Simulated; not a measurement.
# Cu3Pd: other elements on the same sites

The structure type of Cu3Pd is kept and its elements are changed: Pd → Ni; Cu → Sn. Wanted are volume, gap and formation energy of each.

Program: an electronic-structure code. Level of theory: DFT PBEsol, scalar-relativistic, plane waves, PAW. These are calculated values, not measurements.

2 further runs of the same task are left out: 2 set aside as unsound or not needed. Runs told in other sessions of the task aren't counted.

## Step 1: Starting point

Symmetry: Pm-3m, No. 221, cubic system. Conventional cell: a = 3.654 Å, b = 3.654 Å, c = 3.654 Å, α = 90.00°, β = 90.00°, γ = 90.00°. Cu (site symmetry 4/mmm) has 8 Cu at 2.58 Å and 4 Pd at 2.58 Å in its first shell of neighbours. Pd (site symmetry m-3m) has 12 Cu at 2.58 Å in its first shell of neighbours.

As a file:

```
CELL_PARAMETERS angstrom
3.65395 0.00000 0.00000
0.00000 3.65395 0.00000
0.00000 0.00000 3.65395
ATOMIC_POSITIONS crystal
Cu 0.00000 0.50000 0.50000
Cu 0.50000 0.00000 0.50000
Cu 0.50000 0.50000 0.00000
Pd 0.00000 0.00000 0.00000
```

This cell was relaxed beforehand with the same method: volume 12.20 Å³/atom, gap on the mesh none (metal).

## Step 2: Swap Pd → Ni

The start of Cu3Ni: fractional positions of relaxed Cu3Pd, cell scaled by 0.981, a guess from tabulated radii. Atoms that may carry a moment start with parallel spins.

## Step 3: Probe: one point at the start (Cu3Ni)

The input, input.yaml:

```yaml
crystal:
  lattice:
    - [3.5847342439, 0.0, 0.0]
    - [0.0, 3.5847342439, 0.0]
    - [0.0, 0.0, 3.5847342439]
  atoms:
    - { symbol: Cu, position: [0.0, 0.5, 0.5] }
    - { symbol: Cu, position: [0.5, 0.0, 0.5] }
    - { symbol: Cu, position: [0.5, 0.5, 0.0] }
    - { symbol: Ni, position: [0.0, 0.0, 0.0], spin: 2.0 }
basis:
  ecutwfc: 420
kpoints:
  mp_grid: { grid: [6, 6, 6] }
hamiltonian:
  xc: pbesol
scf:
  occupations: { method: gaussian, width: 0.1 }
  lower_state_search: "off"
output:
  forces: true
  stress: true
  eigenvalues: true
  populations: true
magnetization:
  spin_polarized: true
```

Run with:

```sh
$ dft run input.yaml --threads 1 --pin off --max-ram 2560MiB --backend cpu --events-out ev --progress --plain --runs-dir out
```

The program printed (excerpt; [...] marks lines left out):

```text
[...]
SCF converged after 22 iterations
Magnetization: -0.0000 μB (37.5000 up, 37.5000 down)
Absolute magnetization: 0.0000 μB (∫|ρ↑−ρ↓|, with the PAW one-centre terms)
Spin contamination: 0.0000 ħ² per cell (⟨S²⟩ above its minimum at these occupations)
Per-site moments (μB) at R_I (Å): [(-2.180284130123172e-7, 1.045600830702995), (-2.1802841276012685e-7, 1.045600830702995), (-2.1802841299110246e-7, 1.045600830702995), (-2.43394376279262e-6, 1.045600830702995)]
Free energy (F): -25571.209240 eV
[...]
E sigma→0 (E₀):  -25571.205527 eV
Entropy (-TS):   -0.007426 eV (-1.857 meV/atom)
Fermi energy:    16.710403 eV
[...]
--- Forces (eV/Å), atoms counted from 1 ---
  atom   1  Cu     0.00000000     0.00000000     0.00000000
  atom   2  Cu    -0.00000000    -0.00000000    -0.00000000
  atom   3  Cu     0.00000000    -0.00000000     0.00000000
  atom   4  Ni     0.00000000    -0.00000000    -0.00000000
[...]
--- Stress (GPa, compression-positive) ---
       -7.413477      -0.000000       0.000000
        0.000000      -7.413477       0.000000
        0.000000       0.000000      -7.413477
  P = ⅓ Tr σ = -7.4135 GPa (-74.135 kbar)
--- Band table (eV; the first three rows and the last of 40) ---
[...]
--- Löwdin populations: 4 sites ---
  site symbol       q [e]    m [muB]
     0     Cu     18.7843     0.0000
     1     Cu     18.7843     0.0000
     2     Cu     18.7843     0.0000
     3     Ni     17.9066    -0.0000
  spilling = 0.009873 (of n_electrons = 75.000000)
```

It took 17 s on 1 thread of Arm Neoverse N1, shared host; peak memory 0.36 GiB.

Per atom:

| atom | Löwdin electrons |
| --- | --- |
| Cu1 | 18.78 |
| Cu2 | 18.78 |
| Cu3 | 18.78 |
| Ni4 | 17.91 |

The Löwdin counts miss 0.74 of the 75 electrons, which the atomic orbitals do not span, so they are no charges.

From the probe: pressure -7.4 GPa, largest force 0.00 eV/Å, gap on this mesh none (metal). The gap decides the next run's mesh: 12×12×12 points.

(Continued in part 2 of 3.)
